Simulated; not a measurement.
# SrSn2As2: one candidate structure, part 2 of 2

Where does SrSn2As2 go from the start given, structure reported for this formula (R3m, No. 160)?

DFT PBE, scalar-relativistic, plane waves, PAW. Earlier steps stand in the parts before.

## (3) Full relaxation

The input, input.yaml:

```yaml
crystal:
  lattice:
    - [2.1019998273, 1.2135901661, 8.90933]
    - [-2.1019998273, 1.2135901661, 8.90933]
    - [0.0, -2.4271803323, 8.90933]
  atoms:
    - { symbol: Sr, position: [0.7918, 0.7918, 0.7918] }
    - { symbol: Sn, position: [0.0, 0.0, 0.0] }
    - { symbol: Sn, position: [0.5831, 0.5831, 0.5831] }
    - { symbol: As, position: [0.3848, 0.3848, 0.3848] }
    - { symbol: As, position: [0.2, 0.2, 0.2] }
basis:
  ecutwfc: 420
kpoints:
  mp_grid: { grid: [12, 12, 12] }
hamiltonian:
  xc: pbe
scf:
  occupations: { method: gaussian, width: 0.01 }
output:
  forces: true
  stress: true
  eigenvalues: true
  write_density: true
  write_potential: true
  elf: true
  volumetric_format: npy
relax:
  adjacent_minimum: "off"
  f_tol: 0.01
  max_steps: 80
  cell: { stress_tol: 0.05 }
```

On the command line:

```sh
$ dft run input.yaml --threads 1 --pin off --max-ram 2560MiB --backend cpu --events-out ev --progress --plain --runs-dir out
```

What it wrote:

```text
Warning: RAYON_NUM_THREADS=1 ignored (pool sized by the plan → 1); use --threads N
basis.fft_grid_basis auto: the FFT boxes are laid along the combinations [[1, -1, 0], [0, 1, 0], [0, -1, 1]] of the cell's own vectors, 4.204, 9.234 and 4.204 Å long. The dense box has 30×64×30 points. Along the cell's own vectors, as sized, it would have 64×64×64, 4.55 times as many. Of the 6 symmetry operations that the crystal satisfies within crystal.symmetry.tolerance (time reversal apart; of a slab, those that keep its plane) the dense box along the cell's own vectors carries 6, and the one as laid loses 4 of those. basis.fft_grid_basis: typed keeps the cell's own vectors: state it where this run's energies or levels are differenced outside the engine with another run's, or held beside a run that keeps those vectors. Those combinations have planes normal to reciprocal vector 3, as the cell's own vectors have. Each planar average written beside output.write_density, output.write_potential has a row for each plane of the box: 30. The volumetric files lie along those combinations, not along the cell's own vectors: a cube or XSF file states them, and fields.json those of NumPy files.
Engine: dft, aarch64-unknown-linux-gnu
Pseudopotentials: kind: paw
Pseudopotential: Sr, paw, valence charge 10, recommended cutoff 420 eV (normal), Sr.paw
Pseudopotential: Sn, paw, valence charge 14, recommended cutoff 420 eV (normal), Sn.paw
Pseudopotential: As, paw, valence charge 15, recommended cutoff 420 eV (normal), As.paw
Functional definition: PBE
  parameter kappa = 0.804
  parameter beta = 0.06672455060314922
  exchange = pbe_x(kappa = kappa, mu = beta*pi^2/3)
  correlation = pbe_c(beta = beta)
Crystal: 5 atoms, lattice volume = 136.364 Å³
Basis set: ecut = 420 eV, 2621 PW (Γ), FFT grids on a1−a2, a2, −a2+a3, exchange–correlation on 60×128×60 points (8 copies of the dense FFT grid, shifted against one another)
Bands: 41, of which v1, the nominal top of the filled ones, is band 34 counted from 1 (33 counted from 0)
Symmetry: 6 space group operations
Space group: R3m (ITA 160), of the structure as read, at distance tolerance 5.1e-5 Å
k-points: 189 of 1728 (time reversal used)
Non-local potential: Sr, projectors of the file, l = 0: 3, l = 1: 2, l = 2: 2
Non-local potential: Sn, projectors of the file, l = 0: 2, l = 1: 2, l = 2: 2, l = 3: 2
Non-local potential: As, projectors of the file, l = 0: 2, l = 1: 2, l = 2: 3, l = 3: 1
PAW form: soft (Blöchl's): semilocal exchange-correlation on the pseudo side does not see the compensation charge
PAW one-centre angular grid: Sr, 110 points (default); XC on 64 Gauss nodes
PAW one-centre angular grid: Sn, 590 points (default); XC on 64 Gauss nodes
PAW one-centre angular grid: As, 590 points (default); XC on 64 Gauss nodes
Initial density: superposition of atomic densities (neutral atoms: chi_scale 0, normalization atom), corrected by the library's trained network
Initial wavefunctions: pseudopotential atomic-orbital guess
Functional: x = pbe(κ = 0.804, μ = 0.2195149727645171), c = pbe(β = 0.06672455060314922)
SCF iter   1: F=—  HF=-25307.640892 eV  |F-HF|=—  |Δ(HF+E_count)|=         —  Δρ=1.65e-3  dr2=6.68e-3  ethr=1.77e-3  ⟨swp⟩=9.2  Hψ=37306  notcnv=0
preconditioner: auto → Resta (q_TF=auto, 2.430 Å⁻¹)  ε∞=4.5  [insulator: Δε(μ)=0.088 eV  Ē_g=7.630 eV  σ=0.010 eV  W_gap=1.00  n_scr=36 (ndim 8)  ℏωp=14.2 eV  f_vac=0.000  D(μ)=0.00/eV (n_scr^D=0)  ε∞_Penn≈4.5]
SCF iter   2: F=—  HF=-25307.639474 eV  |F-HF|=—  |Δ(HF+E_count)|=   1.42e-3  Δρ=1.05e-3  dr2=4.29e-3  ethr=9.83e-6  ⟨swp⟩=2.9  Hψ=15338  notcnv=0  defer=497
SCF iter   3: F=—  HF=-25307.638929 eV  |F-HF|=—  |Δ(HF+E_count)|=   5.46e-4  Δρ=4.62e-4  dr2=5.03e-4  ethr=6.31e-6  ⟨swp⟩=2.5  Hψ=9363  notcnv=0  defer=497
SCF iter   4: F=—  HF=-25307.638929 eV  |F-HF|=—  |Δ(HF+E_count)|=   9.51e-9  Δρ=1.49e-4  dr2=1.56e-4  ethr=7.40e-7  ⟨swp⟩=2.0  Hψ=9183  notcnv=0  defer=497
SCF iter   5: F=—  HF=-25307.638912 eV  |F-HF|=—  |Δ(HF+E_count)|=   1.69e-5  Δρ=4.59e-5  dr2=8.74e-6  ethr=2.29e-7  ⟨swp⟩=2.1  Hψ=8569  notcnv=0  defer=497
SCF iter   6: F=—  HF=-25307.638905 eV  |F-HF|=—  |Δ(HF+E_count)|=   6.53e-6  Δρ=1.50e-5  dr2=4.85e-7  ethr=1.29e-8  ⟨swp⟩=2.0  Hψ=13501  notcnv=0  defer=497
SCF iter   7: F=—  HF=-25307.638905 eV  |F-HF|=—  |Δ(HF+E_count)|=   1.80e-7  Δρ=5.85e-6  dr2=1.37e-7  ethr=1.47e-10  ⟨swp⟩=15.5  Hψ=71721  notcnv=0
SCF iter   8: F=-25307.638905 eV  HF=-25307.638905 eV  |F-HF|=5.86e-9  |Δ(HF+E_count)|=   4.27e-8  Δρ=2.23e-6  dr2=1.62e-8  ethr=1.47e-10  ⟨swp⟩=9.0  Hψ=48080  notcnv=0
SCF 1 converged in 8 iterations: F = -25307.638905 eV  dr2 = 1.62e-8
relax step   1: F+E_penalty+E_count = -25307.63890514 eV  Δ(F+E_penalty+E_count) = +0.000e0 eV  max|allowed force component| = 2.827e-1 eV/Å  Δτ_max = 0.0000 Å  P = +2.471 GPa  Ω = 136.364 Å³  (8 SCF iters, dr2 threshold 1.00e-7 eV, accepted)
Crystal: 5 atoms, lattice volume = 147.758 Å³
Basis set: ecut = 420 eV, 2911 PW (Γ), FFT grids on a1−a2, a2, −a2+a3, exchange–correlation on 60×128×60 points (8 copies of the dense FFT grid, shifted against one another)
Initial density: handed on by an earlier stage of this run
Initial wavefunctions: those handed on with the density
iter 1 solved again at ethr=3.14e-4 eV; its pass at ethr=3.10e-3 eV (dr2=2.14e-1 eV) is discarded
SCF iter   1: F=—  HF=-25307.699741 eV  |F-HF|=—  |Δ(HF+E_count)|=         —  Δρ=5.47e-3  dr2=2.18e-1  ethr=3.14e-4  ⟨swp⟩=1.7  Hψ=41651  notcnv=0
preconditioner: auto → Resta (q_TF=auto, 2.397 Å⁻¹)  ε∞=4.4  [insulator: Δε(μ)=0.088 eV  Ē_g=7.370 eV  σ=0.010 eV  W_gap=1.00  n_scr=36 (ndim 8)  ℏωp=13.7 eV  f_vac=0.008  D(μ)=0.00/eV (n_scr^D=0)  ε∞_Penn≈4.4]
SCF iter   2: F=—  HF=-25307.668725 eV  |F-HF|=—  |Δ(HF+E_count)|=   3.10e-2  Δρ=2.89e-3  dr2=8.99e-3  ethr=3.14e-4  ⟨swp⟩=3.2  Hψ=10885  notcnv=0
SCF iter   3: F=—  HF=-25307.668647 eV  |F-HF|=—  |Δ(HF+E_count)|=   7.87e-5  Δρ=1.53e-3  dr2=2.40e-3  ethr=1.32e-5  ⟨swp⟩=3.0  Hψ=10789  notcnv=0  defer=1
SCF iter   4: F=—  HF=-25307.669365 eV  |F-HF|=—  |Δ(HF+E_count)|=   7.18e-4  Δρ=7.41e-4  dr2=8.07e-4  ethr=3.54e-6  ⟨swp⟩=2.0  Hψ=15308  notcnv=0  defer=4
SCF iter   5: F=—  HF=-25307.669381 eV  |F-HF|=—  |Δ(HF+E_count)|=   1.57e-5  Δρ=1.93e-4  dr2=6.04e-5  ethr=1.19e-6  ⟨swp⟩=2.0  Hψ=15274  notcnv=0  defer=4
SCF iter   6: F=—  HF=-25307.669409 eV  |F-HF|=—  |Δ(HF+E_count)|=   2.83e-5  Δρ=4.52e-5  dr2=5.44e-6  ethr=8.88e-8  ⟨swp⟩=2.0  Hψ=13037  notcnv=0  defer=4
SCF iter   7: F=—  HF=-25307.669415 eV  |F-HF|=—  |Δ(HF+E_count)|=   5.58e-6  Δρ=1.33e-5  dr2=5.25e-7  ethr=8.00e-9  ⟨swp⟩=2.0  Hψ=9635  notcnv=0  defer=4
SCF iter   8: F=-25307.669415 eV  HF=-25307.669415 eV  |F-HF|=2.35e-8  |Δ(HF+E_count)|=   1.75e-7  Δρ=4.28e-6  dr2=5.79e-8  ethr=7.35e-10  ⟨swp⟩=12.1  Hψ=67882  notcnv=0
SCF 2 converged in 8 iterations: F = -25307.669415 eV  dr2 = 5.79e-8
  Residual-converged pass: ⟨swp⟩=1.0  Hψ=8507  notcnv=0  max |occ|·‖R‖ = 7.0e-9 eV (tolerance 1.0e-8 eV)  dr2=5.79e-8  dr2_onsite=2.03e-8  max |Δocc| = 2.0e-25
relax step   2: F+E_penalty+E_count = -25307.66941492 eV  Δ(F+E_penalty+E_count) = -3.051e-2 eV  max|allowed force component| = 2.005e-1 eV/Å  Δτ_max = 0.1082 Å  P = -1.055 GPa  Ω = 147.758 Å³  energy of the carried Pulay correction = -1.618e-3 eV  (8 SCF iters, dr2 threshold 5.00e-7 eV, accepted)
Crystal: 5 atoms, lattice volume = 144.321 Å³
Basis set: ecut = 420 eV, 2833 PW (Γ), FFT grids on a1−a2, a2, −a2+a3, exchange–correlation on 60×128×60 points (8 copies of the dense FFT grid, shifted against one another)
iter 1 solved again at ethr=2.78e-5 eV; its pass at ethr=3.10e-3 eV (dr2=1.89e-2 eV) is discarded
SCF iter   1: F=—  HF=-25307.698149 eV  |F-HF|=—  |Δ(HF+E_count)|=         —  Δρ=2.26e-3  dr2=1.94e-2  ethr=2.78e-5  ⟨swp⟩=3.1  Hψ=43025  notcnv=0
preconditioner: auto → Resta (q_TF=auto, 2.407 Å⁻¹)  ε∞=4.5  [insulator: Δε(μ)=0.126 eV  Ē_g=7.415 eV  σ=0.010 eV  W_gap=1.00  n_scr=36 (ndim 8)  ℏωp=13.8 eV  f_vac=0.001  D(μ)=0.00/eV (n_scr^D=0)  ε∞_Penn≈4.5]
SCF iter   2: F=—  HF=-25307.695390 eV  |F-HF|=—  |Δ(HF+E_count)|=   2.76e-3  Δρ=1.23e-3  dr2=1.44e-3  ethr=2.78e-5  ⟨swp⟩=3.2  Hψ=10848  notcnv=0
SCF iter   3: F=—  HF=-25307.695332 eV  |F-HF|=—  |Δ(HF+E_count)|=   5.78e-5  Δρ=6.30e-4  dr2=3.84e-4  ethr=2.12e-6  ⟨swp⟩=2.6  Hψ=13387  notcnv=0
SCF iter   4: F=—  HF=-25307.695393 eV  |F-HF|=—  |Δ(HF+E_count)|=   6.06e-5  Δρ=1.75e-4  dr2=4.63e-5  ethr=5.65e-7  ⟨swp⟩=2.0  Hψ=14422  notcnv=0
SCF iter   5: F=—  HF=-25307.695393 eV  |F-HF|=—  |Δ(HF+E_count)|=   1.36e-7  Δρ=4.61e-5  dr2=5.07e-6  ethr=6.80e-8  ⟨swp⟩=2.0  Hψ=13986  notcnv=0
SCF iter   6: F=—  HF=-25307.695394 eV  |F-HF|=—  |Δ(HF+E_count)|=   1.64e-6  Δρ=1.70e-5  dr2=7.96e-7  ethr=7.46e-9  ⟨swp⟩=2.0  Hψ=13994  notcnv=0  defer=1
SCF iter   7: F=-25307.695395 eV  HF=-25307.695395 eV  |F-HF|=4.89e-8  |Δ(HF+E_count)|=   4.64e-7  Δρ=6.24e-6  dr2=1.47e-7  ethr=7.35e-10  ⟨swp⟩=12.2  Hψ=63605  notcnv=0
SCF 3 converged in 7 iterations: F = -25307.695395 eV  dr2 = 1.47e-7
relax step   3: F+E_penalty+E_count = -25307.69539487 eV  Δ(F+E_penalty+E_count) = -2.598e-2 eV  max|allowed force component| = 5.846e-2 eV/Å  Δτ_max = 0.0575 Å  P = -0.212 GPa  Ω = 144.321 Å³  energy of the carried Pulay correction = -1.144e-3 eV  (7 SCF iters, dr2 threshold 5.00e-7 eV, accepted)
[... 11 lines left out ...]
relax step   4: F+E_penalty+E_count = -25307.69616414 eV  Δ(F+E_penalty+E_count) = -7.693e-4 eV  max|allowed force component| = 1.869e-2 eV/Å  Δτ_max = 0.0077 Å  P = +0.049 GPa  Ω = 143.554 Å³  energy of the carried Pulay correction = -1.037e-3 eV  (6 SCF iters, dr2 threshold 2.14e-7 eV, accepted)
[... 9 lines left out ...]
relax step   5: F+E_penalty+E_count = -25307.69619716 eV  Δ(F+E_penalty+E_count) = -3.302e-5 eV  max|allowed force component| = 9.271e-4 eV/Å  Δτ_max = 0.0016 Å  P = -0.001 GPa  Ω = 143.691 Å³  energy of the carried Pulay correction = -1.056e-3 eV  (5 SCF iters, dr2 threshold 2.18e-8 eV, accepted)
Initial wavefunctions: pseudopotential atomic-orbital guess (no wavefunctions were taken with the density)
iter 1 solved again at ethr=2.02e-6 eV; its pass at ethr=3.10e-3 eV (dr2=1.38e-3 eV) is discarded
SCF iter   1: F=—  HF=-25307.697240 eV  |F-HF|=—  |Δ(HF+E_count)|=         —  Δρ=4.81e-5  dr2=5.30e-7  ethr=2.02e-6  ⟨swp⟩=3.2  Hψ=56027  notcnv=0
eigensolver tolerance schedule: the retry pair's looser diagonalisation over-reported the residual by 2596.46 of it (diagonalisation noise at an unbounded share of the residual, at the tolerance the schedule requests for it); recorded, not acted on — ethr = c·dr2/N_el stays at c = 1.0e-1
preconditioner: auto → Resta (q_TF=auto, 2.408 Å⁻¹)  ε∞=4.5  [insulator: Δε(μ)=0.124 eV  Ē_g=7.440 eV  σ=0.010 eV  W_gap=1.00  n_scr=36 (ndim 8)  ℏωp=13.9 eV  f_vac=0.002  D(μ)=0.00/eV (n_scr^D=0)  ε∞_Penn≈4.5]
SCF iter   2: F=—  HF=-25307.697259 eV  |F-HF|=—  |Δ(HF+E_count)|=   1.83e-5  Δρ=2.44e-5  dr2=1.71e-7  ethr=7.79e-10  ⟨swp⟩=4.0  Hψ=20289  notcnv=0
SCF iter   3: F=—  HF=-25307.697261 eV  |F-HF|=—  |Δ(HF+E_count)|=   2.32e-6  Δρ=9.66e-6  dr2=2.97e-8  ethr=2.51e-10  ⟨swp⟩=2.0  Hψ=9639  notcnv=0
SCF iter   4: F=—  HF=-25307.697261 eV  |F-HF|=—  |Δ(HF+E_count)|=   3.36e-7  Δρ=7.14e-7  dr2=1.14e-9  ethr=4.37e-11  ⟨swp⟩=2.0  Hψ=13986  notcnv=0
SCF iter   5: F=—  HF=-25307.697261 eV  |F-HF|=—  |Δ(HF+E_count)|=  4.15e-10  Δρ=4.01e-7  dr2=1.83e-10  ethr=1.68e-12  ⟨swp⟩=2.0  Hψ=13986  notcnv=0
SCF iter   6: F=-25307.697261 eV  HF=-25307.697261 eV  |F-HF|=1.46e-11  |Δ(HF+E_count)|=  5.82e-10  Δρ=1.01e-7  dr2=4.58e-11  ethr=1.00e-12  ⟨swp⟩=7.0  Hψ=37077  notcnv=0
SCF 6 converged in 6 iterations: F = -25307.697261 eV  dr2 = 4.58e-11
relax step   6: F+E_penalty+E_count = -25307.69726127 eV  Δ(F+E_penalty+E_count) = -1.064e-3 eV  max|allowed force component| = 1.054e-3 eV/Å  Δτ_max = 0.0000 Å  P = -0.000 GPa  Ω = 143.691 Å³  stress off target by 3.96e-4 GPa  SCF on the basis re-selected at this cell (its energy is not comparable with the rows above)  (6 SCF iters)
basis re-selected at this cell: Δ(F+E_penalty+E_count) = -1.064e-3 eV, ΔP = +0.001 GPa vs the last step (what re-selecting the basis moved, of the pressure what is left beyond the Pulay correction that the steps carried, after the strain that the cell walked since its last selection, with what the two solves' SCF thresholds leave and, on support functions, any second-order correction that the steps lacked; it is no measure of the basis error at this ecutwfc). This SCF's stress stands 3.96e-4 GPa from its target on what of the cell is left free (relax.cell.stress_tol is 5.00e-2 GPa) and its largest allowed force component is 1.05e-3 eV/Å (relax.f_tol is 1.00e-2 eV/Å): within both
SCF converged after 6 iterations
Free energy (F): -25307.697261 eV
Harris-Foulkes:  -25307.697261 eV  (|F-HF|=1.46e-11)
Internal energy: -25307.697261 eV  (E = F + TS)
E sigma→0 (E₀):  -25307.697261 eV
Fermi energy:    9.299634 eV
--- Per-component energies (eV) ---
  E_band       = -799.516912
  E_kinetic    = 822.970363
  E_local      = -6486.253047  (includes V_loc(G=0)·N_el)
  E_nonlocal   = -1204.813155
  E_hartree    = 3432.323363
  E_xc         = -1097.467822
  E_vxc        = -513.110552  (∫ρ·V_xc dr)
  E_paw        = -14635.088937  (= ΣΔE_a)
  E_vpaw       = -282.957382  (= ΣTr[D̂ρ^β])
  E_aug_tail   = 0.000014  (compensation charges beyond the density's cutoff)
  E_ewald      = -6139.368040
  E_smearing   = -0.000000  (= −TS)
  E_closure    = -0.000000  (closes the sum)
  Σ components = -25307.697261   (vs F -25307.697261, Δ=0.00e0)
--- Forces (eV/Å), atoms counted from 1 ---
  atom   1  Sr     0.00000000    -0.00000000     0.00031657
  atom   2  Sn     0.00000000    -0.00000000     0.00071217
  atom   3  Sn     0.00000000     0.00000000    -0.00105417
  atom   4  As     0.00000000     0.00000000    -0.00054399
  atom   5  As     0.00000000    -0.00000000     0.00056881
  max |Σ_I F_I| component: 6.05e-7 eV/Å
--- Stress (GPa, compression-positive) ---
       -0.000175       0.000000       0.000000
        0.000000      -0.000175       0.000000
        0.000000       0.000000      -0.000396
  P = ⅓ Tr σ = -0.0002 GPa (-0.002 kbar)
--- Band table (eV; the first three rows and the last of 189) ---
  k-point 0: bands = ["-26.5823", "-26.2549", "-26.2549", "-26.2548", "-26.2548", "-26.2269", "-26.2269", "-26.2268", "-26.2268", "-26.2133", "-26.2132", "-12.6245", "-12.6245", "-12.5947", "-12.5947", "-12.5755", "-12.5570", "-12.5570", "-12.5406", "-12.5306", "-12.5306", "-8.7199", "-8.5486", "-8.5486", "-2.8630", "-2.3068", "1.5717", "4.4127", "6.8079", "7.4900", "7.4900", "7.9022", "7.9022", "9.2039", "9.3612", "10.3824", "10.3824", "11.7667", "12.0079", "12.1278", "12.1278"]
  k-point 1: bands = ["-26.5819", "-26.2548", "-26.2548", "-26.2547", "-26.2547", "-26.2269", "-26.2269", "-26.2268", "-26.2267", "-26.2132", "-26.2132", "-12.6243", "-12.6239", "-12.5949", "-12.5933", "-12.5742", "-12.5578", "-12.5576", "-12.5422", "-12.5305", "-12.5303", "-8.7154", "-8.5631", "-8.5515", "-2.7994", "-2.2666", "1.6094", "4.2637", "6.7007", "7.3544", "7.4492", "7.4494", "7.7109", "9.1502", "9.7580", "10.5289", "10.6359", "11.5347", "11.8334", "11.9946", "12.0796"]
  k-point 2: bands = ["-26.5806", "-26.2548", "-26.2547", "-26.2546", "-26.2543", "-26.2269", "-26.2269", "-26.2268", "-26.2263", "-26.2132", "-26.2131", "-12.6236", "-12.6225", "-12.5955", "-12.5894", "-12.5703", "-12.5604", "-12.5591", "-12.5459", "-12.5305", "-12.5295", "-8.7030", "-8.6020", "-8.5594", "-2.6143", "-2.1506", "1.6998", "3.8552", "6.0329", "7.0649", "7.2985", "7.3537", "7.4041", "8.6016", "10.1801", "10.7675", "10.9906", "11.1231", "11.8222", "11.8321", "12.1960"]
  k-point 188: bands = ["-26.5823", "-26.2548", "-26.2548", "-26.2548", "-26.2548", "-26.2269", "-26.2269", "-26.2268", "-26.2268", "-26.2133", "-26.2132", "-12.6245", "-12.6245", "-12.5947", "-12.5947", "-12.5755", "-12.5570", "-12.5570", "-12.5406", "-12.5306", "-12.5306", "-8.7202", "-8.5486", "-8.5486", "-2.6303", "-2.5903", "1.8570", "3.8424", "7.4809", "7.4809", "7.7123", "7.9017", "7.9017", "8.5731", "9.3734", "10.8045", "10.8045", "11.1405", "11.2962", "11.2962", "12.2696"]
--- Relaxed structure (5 steps of the walk, 5 accepted, 1 SCFs on fresh bases) ---
  F+E_penalty+E_count = -25307.69726127 eV   max|allowed force component| = 1.054e-3 eV/Å   (the final SCF, on the basis selected at the relaxed cell)
  cell:  # Å, volume = 143.6908 Å³
    - [2.1370391617874636, 1.2338201353097742, 9.082668897025606]
    - [-2.1370391617874636, 1.2338201353097742, 9.082668897025606]
    - [1.1910960308414097e-17, -2.467640270670521, 9.082668897018682]
  atoms:
    - { symbol: Sr, position: [0.7919377219684941, 0.7919377219684941, 0.7919377219684939] }
    - { symbol: Sn, position: [0.0019682299750922927, 0.001968229975092292, 0.0019682299750922905] }
    - { symbol: Sn, position: [0.5819136634260099, 0.5819136634260099, 0.5819136634260097] }
    - { symbol: As, position: [0.38575233005341764, 0.3857523300534176, 0.3857523300534175] }
    - { symbol: As, position: [0.1981280545769862, 0.1981280545769862, 0.19812805457698618] }
```

Run time: 13 min. Hardware: 1 thread of Arm Neoverse V2, shared host; peak memory 1 GiB.

Relaxation path:

```csv
step,E - E(step 1) (eV/cell),largest force component (eV/Å),pressure (GPa),volume (Å³)
1,0.0000,0.2827,2.47,136.36
2,-0.0305,0.2005,-1.05,147.76
3,-0.0565,0.0585,-0.21,144.32
4,-0.0573,0.0187,0.05,143.55
5,-0.0573,0.0009,0.00,143.69
6,-0.0584,0.0011,0.00,143.69
```

Step 1 is the start. Step 6 repeats the geometry before it on a plane-wave basis chosen anew for that cell, so its energy need not be comparable with the rows above.

Lengths and angles in the start's conventional setting:

|  | before | after | change |
| --- | --- | --- | --- |
| a (Å) | 4.204 | 4.274 | +1.7 % |
| b (Å) | 4.204 | 4.274 | +1.7 % |
| c (Å) | 26.728 | 27.248 | +1.9 % |
| volume (Å³/atom) | 27.27 | 28.74 | +5.4 % |
| shortest distance (Å) | 2.768 | 2.825 | +2.1 % |
| space group (0.01 Å) | R3m | R-3m | changed |

The maps below are laid out on this run's own conventional cell (a, b, c = 4.274, 4.274, 27.248 Å).

Density in a lattice plane of the grid's cell (edges 4.27 and 27.25 Å, at 0.000 of the third edge), which holds Sr and Sn and As.

Values in e/Å³, 12 rows by 6 columns:
```
 0.03  0.05  0.14  0.25  0.14  0.05
 0.33  0.14  0.10  0.14  0.10  0.14
 0.27  0.12  0.10  0.14  0.10  0.12
 0.03  0.05  0.14  0.25  0.14  0.05
15.74  2.05  0.15  0.07  0.15  2.05
 0.03  0.05  0.10  0.16  0.10  0.05
 0.91  0.39  0.10  0.05  0.10  0.39
 0.14  0.12  0.14  0.21  0.14  0.12
 0.15  0.12  0.14  0.21  0.14  0.12
 0.89  0.38  0.10  0.05  0.10  0.38
 0.03  0.05  0.10  0.16  0.10  0.05
16.31  2.10  0.15  0.07  0.15  2.10
```
Columns run along the first of these edges and rows up along the second, over one cell in 6 and 12 even steps from the bottom left corner. Atoms in the plane (fractional): Sr at (0.00, 0.79), Sn at (1.00, 0.00), Sn at (1.00, 0.58), As at (0.00, 0.39), As at (1.00, 0.20).

ELF in the same plane.

Ten even steps from '0' (0.00) to '9' (0.86):
```
642424
014541
006760
190109
513731
015751
213431
043034
335653
013331
630203
376167
774347
002420
643334
366166
970007
000100
236763
023132
```
Columns run along the first of these edges and rows up along the second, over one cell in 6 and 20 even steps from the bottom left corner. Atoms in the plane (fractional): Sr at (0.00, 0.79), Sn at (1.00, 0.00), Sn at (1.00, 0.58), As at (0.00, 0.39), As at (1.00, 0.20).

Both are smooth fields of the valence electrons: close to the nuclei they are not physical.

Maxima of ELF outside the ion cores: 0.80 beside As, off the lines to its neighbours, 1.3 Å from As; 0.70 on the As–Sn line, 1.1 Å from As; 0.70 in the shell around As, 1.1 Å from As.

## (4) Results

What follows sums up all 2 parts. Changes of volume or cell count from the first structure of part 1.

Formation energies count from the elements, computed with the same settings in runs not shown here.

```
                          quantity                                                                        value
               cell (conventional)  a = 4.274 Å, b = 4.274 Å, c = 27.248 Å, α = 90.00°, β = 90.00°, γ = 120.00°
                       space group                                                               R-3m (No. 166)
                            volume                                                                28.74 Å³/atom
                   gap on the mesh                                                                      0.12 eV
formation energy from the elements                                                               -0.556 eV/atom
```

**Reading.** The structure ended in another space group than at the start: R3m to R-3m. With -0.56 eV/atom it lies under the elements, which doesn't yet make it stable against other compounds of them.

Spin-orbit coupling is left out, though the cell holds Sn; it can move the gap.
